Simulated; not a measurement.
## Sn3Te: the effect of target pressure

Crystal: Sn3Te.

```
CELL_PARAMETERS angstrom
4.86562 0.00000 0.00000
0.00000 4.86562 0.00000
0.00000 0.00000 4.86562
ATOMIC_POSITIONS crystal
Te 0.00000 0.00000 0.00000
Sn 0.00000 0.50000 0.50000
Sn 0.50000 0.00000 0.50000
Sn 0.50000 0.50000 0.00000
```

The cell comes from a database or a generator and needn't be the stable form of this composition.

Alike in all runs:

| Property | Result |
| --- | --- |
| Program | unnamed code |
| Task | relaxation of cell and atoms |
| Functional | PBEsol |
| Potentials or basis | built-in PAW |
| Cutoff | 420 eV (not typed: the program's choice for these potentials) |
| k mesh | 6 × 6 × 6 |
| Occupations | fermi-dirac, width 0.05 eV |
| Spin | no spin polarisation |

Each run relaxes the cell or the atoms first.

```csv
target pressure,relaxed volume (Å³/atom)
0 GPa,27.36
2 GPa,?
5 GPa,25.17
10 GPa,23.71
20 GPa,21.68
30 GPa,20.29
```

Task: What does the run with target pressure 2 GPa give?

Result: Relaxed volume 26.35 Å³/atom.

Worked out: In Murnaghan's law V^(-B') rises as a straight line in P. The other rows fit best with B' = 4.2, V0 = 27.38 Å³/atom and B0 = 50 GPa, which gives 26.39 Å³/atom at 2 GPa, against the run's 26.35.

Caveats: the plane-wave basis is chosen anew once the cell has moved, so the energies of steps on either side of that aren't comparable; the PAW data sets come from PBE, with cores solved anew for the run's functional, which leaves a small shift of forces and pressure; the volume moved by over 15 % (some runs).

Run times: 6 timed runs behind this (PBEsol cell relaxation; inputs of 4 atoms) took 8 to 14 s of wall time each (median 11 s), on 2 threads of Intel Xeon 6975P-C (Granite Rapids). Launch command: `dft run input.yaml --threads 2 --pin off --max-ram 5632MiB --backend cpu --events-out ev --progress --plain --runs-dir out`. The hosts were shared, so the times are rough. The program was a development build.
